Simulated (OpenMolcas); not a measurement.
# Dy²⁺: CASSCF and CASPT2 terms and fine-structure levels


The numbers are computed with OpenMolcas 26.06 (state-averaged CASSCF and CASPT2, spin-orbit coupling by RASSI with atomic mean-field integrals), except any that are marked as measured or tabulated.

2 further runs of the same task are left out: 2 that didn't finish.

### 1 The system

```
Species                           : Dy²⁺ (dysprosium, Z = 66, 64 electrons)
Basis                             : ANO-R3 [9s8p5d5f3g2h], 142 functions
Scalar Hamiltonian                : X2C, finite nucleus
Inactive shells                   : 1s 2s 2p 3s 3p 3d 4s 4p 4d 5s 5p
Active space                      : 10 electrons in 7 orbitals (4f)
Some configurations of this space : 4f¹⁰
Orbitals                          : optimised for each spin and parity, averaged over all roots
```

Outer shells as boxes (Hund's rule):

4f10
```
4f [↑↓][↑↓][↑↓][↑ ][↑ ][↑ ][↑ ]
```

The work runs as a chain of OpenMolcas steps in one folder; each step below is one input file. Labels, J, g values, rates, χT and fits are worked out afterwards by a script from the matrices that RASSI stores.

### 2 Basis and integrals

a.inp

```
&GATEWAY
Coord
1

Dy 0.0 0.0 0.0
Basis=ANO-R3
Group=XYZ
NoMove
AngMom=0.0 0.0 0.0
AMFI
&SEWARD
```

Launch:

```sh
$ OMP_NUM_THREADS=1 MOLCAS_MEM=2252 MOLCAS_PROJECT=a pymolcas a.inp > a.log
```

Output:

```text
Basis set label: DY.ANO-R...9S8P5D5F3G2H.

      Electronic valence basis set:
      ------------------
      Associated Effective Charge  66.000000 au
      Associated Actual Charge     66.000000 au
      Nuclear Model: Finite nucleus - Gaussian distribution
        Gaussian exponent, Xi/bohr**(-2):  1.58618E+08

      Shell  nPrim  nBasis  Cartesian Spherical Contaminant
         s      25       9        X
         p      19       8        X
         d      12       5                 X
         f      10       5                 X
         g       5       3                 X
         h       4       2                 X
                  Relativistic X2C integrals
                  Atomic mean-field integrals
```

### 3 A faulty input for the next step

a.inp

```
&RASSCF
FileOrb=start.orb
Symmetry=1
Spin=6
nActEl=10 0 0
Inactive=15 12
Ras2=0 7
CIRoot=35 35 1
SDav=35
CIMx=300
Iter=72 100
PrWF=0.3
OrbListing=Nothing
MaxOrb=0
Atom
>>> COPY $Project.JobIph JOB001
```

It stopped with:

```text
--- RASSCF ---

 Nr of active orbitals     NAC=   7
 Spin degeneracy         ISPIN=   6
 There can be no such wave function.
 ************************************************
--- Stop Module: rasscf at  /rc=_RC_INPUT_ERROR_ ---
.####################.
.# User input error #.
.####################.
```

What is wrong: The spin multiplicity does not fit the number of active electrons: an even count needs an odd multiplicity and the reverse. The mended input follows.

### 4 CASSCF: quintets of even parity, 35 roots

a.inp

```
&RASSCF
FileOrb=start.orb
Symmetry=1
Spin=5
nActEl=10 0 0
Inactive=15 12
Ras2=0 7
CIRoot=35 35 1
SDav=35
CIMx=300
Iter=120 100
PrWF=0.3
OrbListing=Nothing
MaxOrb=0
Atom
>>> COPY $Project.JobIph JOB001
```

start.orb holds the contracted functions of the basis, ordered by shell, or the orbitals of the step before.

Output, shortened:

```text
[...]
      Number of active orbitals                  7
[...]
      Spin quantum number                      2.0
[...]
      Active orbitals                            0   7
[...]
      Number of CSFs                            35
      Number of root(s) required                35
[...]
      Convergence after 11 iterations
[...]
      Natural orbitals and occupation numbers for root  1
      sym 2:   1.172093   1.108474   1.304190   1.743531   1.755433   1.209901   1.706378
      Natural orbitals and occupation numbers for root  2
      sym 2:   1.118970   1.872808   1.040203   1.683972   1.284916   1.238749   1.760382
      Natural orbitals and occupation numbers for root  3
      sym 2:   1.080652   1.252279   1.121150   1.733894   1.816879   1.294515   1.700631
::    RASSCF root number  1 Total energy: -12151.84908234
::    RASSCF root number  2 Total energy: -12151.84908234
::    RASSCF root number  3 Total energy: -12151.84908234
[...]
::    RASSCF root number 27 Total energy: -12151.73209660
::    RASSCF root number 28 Total energy: -12151.73209660
::    RASSCF root number 29 Total energy: -12151.73209660
::    RASSCF root number 30 Total energy: -12151.73209660
```

### 5 CASSCF: triplets of even parity, 210 roots

a.inp

```
&RASSCF
FileOrb=start.orb
Symmetry=1
Spin=3
nActEl=10 0 0
Inactive=15 12
Ras2=0 7
CIRoot=210 210 1
SDav=210
CIMx=300
Iter=120 100
PrWF=0.3
OrbListing=Nothing
MaxOrb=0
Atom
>>> COPY $Project.JobIph JOB002
```

Launch:

```sh
$ OMP_NUM_THREADS=1 MOLCAS_MEM=2252 MOLCAS_PROJECT=a pymolcas a.inp > a.log
```

Output, shortened:

```text
[...]
      Number of active orbitals                  7
[...]
      Spin quantum number                      1.0
[...]
      Active orbitals                            0   7
[...]
      Number of CSFs                           210
      Number of root(s) required               210
[...]
      Convergence after 10 iterations
[...]
      Natural orbitals and occupation numbers for root  1
      sym 2:   1.404480   1.427929   1.454659   1.420243   1.451132   1.407991   1.433565
      Natural orbitals and occupation numbers for root  2
      sym 2:   1.441225   1.427001   1.461308   1.452985   1.404183   1.396889   1.416410
      Natural orbitals and occupation numbers for root  3
      sym 2:   1.404137   1.429821   1.448434   1.431695   1.415908   1.420040   1.449965
::    RASSCF root number  1 Total energy: -12151.76057134
::    RASSCF root number  2 Total energy: -12151.76057134
::    RASSCF root number  3 Total energy: -12151.76057134
[...]
::    RASSCF root number 27 Total energy: -12151.72663056
::    RASSCF root number 28 Total energy: -12151.72663056
::    RASSCF root number 29 Total energy: -12151.72663056
::    RASSCF root number 30 Total energy: -12151.72663056
```

### 6 Reference wave functions, singlets of even parity, 196 roots

a.inp

```
&RASSCF
FileOrb=start.orb
Symmetry=1
Spin=1
nActEl=10 0 0
Inactive=15 12
Ras2=0 7
CIRoot=196 196 1
SDav=196
CIMx=300
Iter=120 100
PrWF=0.3
OrbListing=Nothing
MaxOrb=0
Atom
LevShft=4.0
>>> COPY $Project.JobIph JOB003
```

Launch:

```sh
$ OMP_NUM_THREADS=1 MOLCAS_MEM=2252 MOLCAS_PROJECT=a pymolcas a.inp > a.log
```

Output, shortened:

```text
[...]
      Number of active orbitals                  7
[...]
      Spin quantum number                      0.0
[...]
      Active orbitals                            0   7
[...]
      Number of CSFs                           196
      Number of root(s) required               196
[...]
      Convergence after 10 iterations
[...]
      Natural orbitals and occupation numbers for root  1
      sym 2:   1.238361   1.311471   1.185841   1.698099   1.498903   1.648928   1.418397
      Natural orbitals and occupation numbers for root  2
      sym 2:   1.489326   1.198904   1.412564   1.303084   1.241796   1.619817   1.734509
      Natural orbitals and occupation numbers for root  3
      sym 2:   1.491190   1.213165   1.551094   1.736443   1.366173   1.293102   1.348834
::    RASSCF root number  1 Total energy: -12151.70657143
::    RASSCF root number  2 Total energy: -12151.70657143
::    RASSCF root number  3 Total energy: -12151.70657143
[...]
::    RASSCF root number 27 Total energy: -12151.67824118
::    RASSCF root number 28 Total energy: -12151.67824118
::    RASSCF root number 29 Total energy: -12151.67824118
::    RASSCF root number 30 Total energy: -12151.67824118
```

### 7 State interaction with spin-orbit coupling

a.inp

```
&RASSI
NrOfJobIphs=3 30 86 22
1 2 3 4 5 6 7 8 9 10 11 12 13 14 15 16 17 18 19 20 21 22 23 24 25 26 27
28 29 30
1 2 3 4 5 6 7 8 9 10 11 12 13 14 15 16 17 18 19 20 21 22 23 24 25 26 27
28 29 30 31 32 33 34 35 36 37 38 39 40 41 42 43 44 45 46 47 48 49 50 51
52 53 54 55 56 57 58 59 60 61 62 63 64 65 66 67 68 69 70 71 72 73 74 75
76 77 78 79 80 81 82 83 84 85 86
1 2 3 4 5 6 7 8 9 10 11 12 13 14 15 16 17 18 19 20 21 22
IphNames
JOB001
JOB002
JOB003
EJob
SpinOrbit
DIPRint=1.0
SOCoupling=1000.0
Subsets=2
MEES
Property=10
'ANGMOM' 1 'ANGMOM' 2 'ANGMOM' 3 'MLTPL  1' 1 'MLTPL  1' 2 'MLTPL  1' 3
'AMFI' 1 'AMFI' 2 'AMFI' 3 'MLTPL  2' 6
SOProperty=3
'ANGMOM' 1 'ANGMOM' 2 'ANGMOM' 3
```

Output, shortened:

```text
SPIN-FREE ENERGIES:
  (Shifted by EMIN (a.u.) =     -12151.8490823423)
 SF State       Relative EMIN(au)   Rel lowest level(eV)    D:o, cm**(-1)      L_eff
     1             0.0000000000        0.0000000000              0.0000         6.0
     2             0.0000000000        0.0000000000              0.0000         6.0
     3             0.0000000000        0.0000000000              0.0000         6.0
     4             0.0000000000        0.0000000000              0.0000         6.0
     5             0.0000000000        0.0000000000              0.0000         6.0
     6             0.0000000000        0.0000000000              0.0000         6.0
     7             0.0000000000        0.0000000000              0.0000         6.0
     8             0.0000000000        0.0000000000              0.0000         6.0
     9             0.0000000000        0.0000000000              0.0000         6.0
    10             0.0000000000        0.0000000000              0.0000         6.0
[...]
Eigenvalues of complex Hamiltonian:
   -----------------------------------
  (Shifted by EMIN (a.u.) =     -12151.8490823423)
 SO State       Relative EMIN(au)   Rel lowest level(eV)    D:o, cm**(-1)     J-value
     1            -0.0302129227        0.0000000000              0.0000         7.4
     2            -0.0302129227        0.0000000000              0.0000         6.3
     3            -0.0302129227        0.0000000000              0.0000         6.1
     4            -0.0302129227        0.0000000000              0.0000         7.1
     5            -0.0302129227        0.0000000000              0.0000         6.3
     6            -0.0302129227        0.0000000000              0.0000         6.2
     7            -0.0302129227        0.0000000000              0.0000         4.8
     8            -0.0302129227        0.0000000000              0.0000         6.5
     9            -0.0302129227        0.0000000000              0.0000         6.6
    10            -0.0302129227        0.0000000000              0.0000         6.6
    11            -0.0302129227        0.0000000000              0.0000         6.9
[...]
```

These steps: 11 min of run time, 1 thread, shared host.

The roots that group into whole terms:

| configuration | term | E (cm⁻¹) |
| --- | --- | --- |
| 4f¹⁰ | ⁵I | 0.0 |
| 4f¹⁰ | ⁵F | 16339 |
| 4f¹⁰ | ⁵S | 16339 |
| 4f¹⁰ | ³K | 19426 |
| 4f¹⁰ | ³H | 24809 |
| 4f¹⁰ | ⁵G | 25675 |
| 4f¹⁰ | ³G | 26875 |
| 4f¹⁰ | ³L | 27286 |

Levels with spin-orbit coupling, from the RASSI matrices grouped by J:

```json
{"Configuration": "4f¹⁰", "Term": "⁵I", "J": "8", "E (cm⁻¹)": "0.0", "g": "1.244", "Leading %": "95", "Second": "5 ³K"}
{"Configuration": "4f¹⁰", "Term": "⁵I", "J": "7", "E (cm⁻¹)": "4315", "g": "1.176", "Leading %": "98", "Second": "2 ³K"}
{"Configuration": "4f¹⁰", "Term": "⁵I", "J": "6", "E (cm⁻¹)": "7518", "g": "1.072", "Leading %": "98", "Second": ""}
{"Configuration": "4f¹⁰", "Term": "⁵I", "J": "5", "E (cm⁻¹)": "9880", "g": "0.906", "Leading %": "96", "Second": "4 ³H"}
{"Configuration": "4f¹⁰", "Term": "⁵I", "J": "4", "E (cm⁻¹)": "11683", "g": "0.611", "Leading %": "94", "Second": "6 ³H"}
{"Configuration": "4f¹⁰", "Term": "⁵F", "J": "5", "E (cm⁻¹)": "18722", "g": "1.369", "Leading %": "85", "Second": "13 ³G"}
{"Configuration": "4f¹⁰", "Term": "⁵S", "J": "2", "E (cm⁻¹)": "21081", "g": "1.858", "Leading %": "79", "Second": "12 ³P"}
{"Configuration": "4f¹⁰", "Term": "³K", "J": "8", "E (cm⁻¹)": "21583", "g": "1.111", "Leading %": "80", "Second": "8 ³L"}
{"Configuration": "4f¹⁰", "Term": "⁵F", "J": "4", "E (cm⁻¹)": "21834", "g": "1.338", "Leading %": "95", "Second": "3 ³G"}
{"Configuration": "4f¹⁰", "Term": "⁵F", "J": "3", "E (cm⁻¹)": "23265", "g": "1.249", "Leading %": "92", "Second": "5 ³D"}
{"Configuration": "4f¹⁰", "Term": "⁵F", "J": "2", "E (cm⁻¹)": "23608", "g": "1.109", "Leading %": "71", "Second": "14 ³D"}
{"Configuration": "4f¹⁰", "Term": "⁵F", "J": "1", "E (cm⁻¹)": "24495", "g": "0.093", "Leading %": "83", "Second": "16 ³D"}
{"Configuration": "4f¹⁰", "Term": "³K", "J": "7", "E (cm⁻¹)": "26025", "g": "1.010", "Leading %": "90", "Second": "8 ³L"}
{"Configuration": "4f¹⁰", "Term": "³H", "J": "6", "E (cm⁻¹)": "26800", "g": "1.236", "Leading %": "56", "Second": "43 ⁵G"}
{"Configuration": "4f¹⁰", "Term": "³G", "J": "5", "E (cm⁻¹)": "27371", "g": "1.202", "Leading %": "50", "Second": "19 ³H"}
```

The table of levels holds 15 of 42 computed; the rest, higher up, is left out.

Transitions at CASSCF energies (vacuum wavelengths; branching counts decays inside the model space alone):

```csv
upper,lower,type,λ (nm),A (s-1),branching %
4f¹⁰ ³H₆,4f¹⁰ ⁵I₇,M1,444.7,1.03e+01,87.4
4f¹⁰ ³K₇,4f¹⁰ ⁵I₇,M1,460.6,8.43e+00,55.9
4f¹⁰ ³K₈,4f¹⁰ ⁵I₈,M1,463.3,1.49e+01,85.9
4f¹⁰ ³G₅,4f¹⁰ ⁵I₆,M1,503.7,5.38e+00,53.2
4f¹⁰ ³K₇,4f¹⁰ ⁵I₆,M1,540.3,3.99e+00,26.5
4f¹⁰ ⁵F₅,4f¹⁰ ⁵I₆,M1,892.5,2.66e-01,65.6
4f¹⁰ ⁵F₅,4f¹⁰ ⁵I₅,M1,1131,1.29e-01,31.9
4f¹⁰ ³G₅,4f¹⁰ ⁵F₅,M1,1156,2.87e+00,28.3
4f¹⁰ ⁵I₇,4f¹⁰ ⁵I₈,M1,2317,3.62e+00,100.0
4f¹⁰ ⁵F₁,4f¹⁰ ⁵S₂,M1,2929,2.52e-01,81.8
4f¹⁰ ⁵I₆,4f¹⁰ ⁵I₇,M1,3122,2.50e+00,100.0
4f¹⁰ ⁵F₄,4f¹⁰ ⁵F₅,M1,3214,1.11e+00,94.0
4f¹⁰ ⁵F₂,4f¹⁰ ⁵S₂,M1,3956,1.76e-01,98.3
4f¹⁰ ⁵I₅,4f¹⁰ ⁵I₆,M1,4234,1.17e+00,100.0
4f¹⁰ ⁵I₄,4f¹⁰ ⁵I₅,M1,5545,4.29e-01,100.0
4f¹⁰ ⁵F₃,4f¹⁰ ⁵F₄,M1,6990,1.93e-01,81.8
4f¹⁰ ⁵F₁,4f¹⁰ ⁵F₂,M1,11280,5.60e-02,18.2
```

No electric-quadrupole rates were computed, so the branching of forbidden lines counts M1 decays alone.

### 8 CASPT2: IPEA 0.25, imaginary shift 0.1 (closed shells correlated: 5s 5p)

a.inp

```
>>> COPY JOB001 $Project.JobIph
&CASPT2
Multistate=30 1 2 3 4 5 6 7 8 9 10 11 12 13 14 15 16 17 18 19 20 21 22
23 24 25 26 27 28 29 30
Frozen=14 9
IPEA=0.25
Imaginary=0.1
MaxIter=60
WThr=0.0 0.3 0.05
PrWF=0.5
NoMix
>>> COPY JOB002 $Project.JobIph
&CASPT2
Multistate=86 1 2 3 4 5 6 7 8 9 10 11 12 13 14 15 16 17 18 19 20 21 22
23 24 25 26 27 28 29 30 31 32 33 34 35 36 37 38 39 40 41 42 43 44 45 46
47 48 49 50 51 52 53 54 55 56 57 58 59 60 61 62 63 64 65 66 67 68 69 70
71 72 73 74 75 76 77 78 79 80 81 82 83 84 85 86
NoMult
Frozen=14 9
IPEA=0.25
Imaginary=0.1
MaxIter=60
WThr=0.0 0.3 0.05
PrWF=0.5
NoMix
>>> COPY JOB003 $Project.JobIph
&CASPT2
Multistate=22 1 2 3 4 5 6 7 8 9 10 11 12 13 14 15 16 17 18 19 20 21 22
Frozen=14 9
IPEA=0.25
Imaginary=0.1
MaxIter=60
WThr=0.0 0.3 0.05
PrWF=0.5
NoMix
```

Output, shortened:

```text
[...]
      Active orbitals                            0   7
[...]
      E2 (Variational):          -0.9665725319
      Total energy:          -12152.8156548742
[...]
::    CASPT2 Root  1     Total energy: -12152.81565487
::    CASPT2 Root  2     Total energy: -12152.81428005
[...]
::    MS-CASPT2 Root  5     Total energy: -12152.68863685
::    MS-CASPT2 Root  6     Total energy: -12152.68856344
::    MS-CASPT2 Root  7     Total energy: -12152.68847874
::    MS-CASPT2 Root  8     Total energy: -12152.68845502
```

Time for this run: 4.5 min (1 thread, shared host).

These are the single-state energies of the run (the lines without MS-).

Spin-free terms, from the roots grouped by L:

```
configuration  term  E (cm⁻¹)  spread (cm-1)
         4f¹⁰    ⁵I       0.0           1535
         4f¹⁰    ⁵S     12050              0
         4f¹⁰    ⁵F     12100            113
         4f¹⁰    ³K     16810             71
         4f¹⁰    ⁵G     19880            578
         4f¹⁰    ³H     20490             93
         4f¹⁰    ³G     22100            152
         4f¹⁰    ³D     23910              5
         4f¹⁰    ³L     24400            128
         4f¹⁰    ³P     24630              1
         4f¹⁰    ¹L     27910            220
```

Levels with spin-orbit coupling, from the RASSI matrix with the averaged CASPT2 term energies on its diagonal:

```json
{"Configuration": "4f¹⁰", "Term": "⁵I", "J": "8", "E (cm⁻¹)": "0.0", "g": "1.243", "Leading %": "94"}
{"Configuration": "4f¹⁰", "Term": "⁵I", "J": "7", "E (cm⁻¹)": "4400", "g": "1.175", "Leading %": "97"}
{"Configuration": "4f¹⁰", "Term": "⁵I", "J": "6", "E (cm⁻¹)": "7550", "g": "1.073", "Leading %": "96"}
{"Configuration": "4f¹⁰", "Term": "⁵I", "J": "5", "E (cm⁻¹)": "9780", "g": "0.911", "Leading %": "93"}
{"Configuration": "4f¹⁰", "Term": "⁵I", "J": "4", "E (cm⁻¹)": "11520", "g": "0.618", "Leading %": "91"}
{"Configuration": "4f¹⁰", "Term": "⁵F", "J": "5", "E (cm⁻¹)": "14560", "g": "1.364", "Leading %": "83"}
{"Configuration": "4f¹⁰", "Term": "⁵S", "J": "2", "E (cm⁻¹)": "16650", "g": "1.808", "Leading %": "72"}
{"Configuration": "4f¹⁰", "Term": "⁵F", "J": "4", "E (cm⁻¹)": "17710", "g": "1.336", "Leading %": "95"}
{"Configuration": "4f¹⁰", "Term": "⁵F", "J": "3", "E (cm⁻¹)": "19060", "g": "1.249", "Leading %": "90"}
{"Configuration": "4f¹⁰", "Term": "³K", "J": "8", "E (cm⁻¹)": "19160", "g": "1.111", "Leading %": "77"}
{"Configuration": "4f¹⁰", "Term": "⁵F", "J": "2", "E (cm⁻¹)": "19230", "g": "1.156", "Leading %": "64"}
{"Configuration": "4f¹⁰", "Term": "⁵F", "J": "1", "E (cm⁻¹)": "20160", "g": "0.116", "Leading %": "80"}
{"Configuration": "4f¹⁰", "Term": "⁵G", "J": "6", "E (cm⁻¹)": "21860", "g": "1.277", "Leading %": "67"}
{"Configuration": "4f¹⁰", "Term": "³G", "J": "5", "E (cm⁻¹)": "22720", "g": "1.224", "Leading %": "44"}
{"Configuration": "4f¹⁰", "Term": "³K", "J": "7", "E (cm⁻¹)": "23590", "g": "1.011", "Leading %": "89"}
{"Configuration": "4f¹⁰", "Term": "³H", "J": "6", "E (cm⁻¹)": "25170", "g": "1.218", "Leading %": "65"}
{"Configuration": "4f¹⁰", "Term": "⁵G", "J": "4", "E (cm⁻¹)": "25480", "g": "1.086", "Leading %": "46"}
{"Configuration": "4f¹⁰", "Term": "⁵G", "J": "5", "E (cm⁻¹)": "25970", "g": "1.181", "Leading %": "59"}
{"Configuration": "4f¹⁰", "Term": "⁵F", "J": "2", "E (cm⁻¹)": "26090", "g": "1.159", "Leading %": "28"}
{"Configuration": "4f¹⁰", "Term": "³L", "J": "9", "E (cm⁻¹)": "27280", "g": "1.103", "Leading %": "92"}
{"Configuration": "4f¹⁰", "Term": "³K", "J": "6", "E (cm⁻¹)": "27410", "g": "0.862", "Leading %": "98"}
```

### 9 A CASPT2 run with a fault

a.inp

```
>>> COPY JOB001 $Project.JobIph
&CASPT2
Multistate=30 1 2 3 4 5 6 7 8 9 10 11 12 13 14 15 16 17 18 19 20 21 22
23 24 25 26 27 28 29 30
Frozen=14 9
IPAE=0.25
Imaginary=0.1
MaxIter=60
WThr=0.0 0.3 0.05
PrWF=0.5
NoMix
```

Output:

```text
|       MOLCAS_SOURCE = <dir>
  |    MOLCAS_STRUCTURE = 0
  |
   --------------------------------------------------------------------------------------
++ ---------   Input file   ---------
>>> COPY JOB001 $Project.JobIph
&CASPT2
Multistate=30 1 2 3 4 5 6 7 8 9 10 11 12 13 14 15 16 17 18 19 20 21 22
23 24 25 26 27 28 29 30
Frozen=14 9
IPAE=0.25
Imaginary=0.1
MaxIter=60
WThr=0.0 0.3 0.05
PrWF=0.5
NoMix
-- ----------------------------------
>>> COPY JOB001 a.JobIph
*** symbolic link created: INPORB -> a.RasOrb
--- Start Module: caspt2 at  ---
                                              &CASPT2
                                   only a single process is used
                       available to each process: 2.3 GB of memory, 1 thread
 ###    ERROR: Unrecognized keyword: IPAE                                    ###
--- Stop Module: caspt2 at  /rc=_RC_INPUT_ERROR_ ---
.####################.
.# User input error #.
.####################.
```

This run: 0.32 s of run time, 1 thread, shared host.

What is wrong: A keyword is misspelt. OpenMolcas reads the first four letters of a keyword, so the setting is refused or falls back to its default.

### 10 Levels by method

A. CASSCF
B. SS-CASPT2, IPEA 0.25, imaginary shift 0.1 (closed shells correlated: 5s 5p)

Energies in cm⁻¹ above each method's lowest level.

```csv
level,A,B
4f¹⁰ ⁵I₈,0.0,0.0
4f¹⁰ ⁵I₇,4315,4400
4f¹⁰ ⁵I₆,7518,7550
4f¹⁰ ⁵I₅,9880,9780
4f¹⁰ ⁵I₄,11683,11520
4f¹⁰ ⁵F₅,18722,14560
4f¹⁰ ⁵S₂,21081,16650
4f¹⁰ ³K₈,21583,19160
4f¹⁰ ⁵F₄,21834,17710
4f¹⁰ ⁵F₃,23265,19060
4f¹⁰ ⁵F₁,24495,20160
4f¹⁰ ³K₇,26025,23590
```

### 11 Outcome

| quantity | value |
| --- | --- |
| method | SS-CASPT2, IPEA 0.25, imaginary shift 0.1 (closed shells correlated: 5s 5p) |
| lowest level | 4f¹⁰ ⁵I₈, 94 % of that term, g = 1.243 |
| ground level listed by NIST | 5I8 |
| first excited level | 4f¹⁰ ⁵I₇ at 4400 cm⁻¹ |
| lowest level of another term | 4f¹⁰ ⁵F₅ at 14560 cm⁻¹ |
| spin-orbit lowering of the lowest level | 6774 cm⁻¹ |
| strongest of the lines computed, by gA (one parity, so forbidden lines), at CASSCF energies | 4f¹⁰ ³K₈ → 4f¹⁰ ⁵I₈, 463.3 nm, A = 1.49e+01 s⁻¹ |

Cost and accuracy by method:

| method | time of its own steps | time with the reference | mean absolute difference from method B (cm-1) |
| --- | --- | --- | --- |
| A. CASSCF | 11 min | 11 min | 2200 |
| B. SS-CASPT2, IPEA 0.25, imaginary shift 0.1, +5s 5p | 4.5 min | 15 min | 0 |

Times are of one thread on a shared host.

In words: The multiplet ⁵I is inverted; its intervals divided by the larger J differ by 47 % of their mean, where Landé's rule for pure LS coupling makes them equal. Second-order correlation (method B) scales the levels of the lowest configuration above 5000 cm⁻¹ by 0.78 to 1.00. Only the configurations of the active space and the roots asked for are present. Not all states of the active space went into the spin-orbit step. CASPT2 does not keep the components of a term degenerate, and the means are used. High states of lower spin are left out of the spin-orbit mixing. Levels of other configurations are missing from the list.
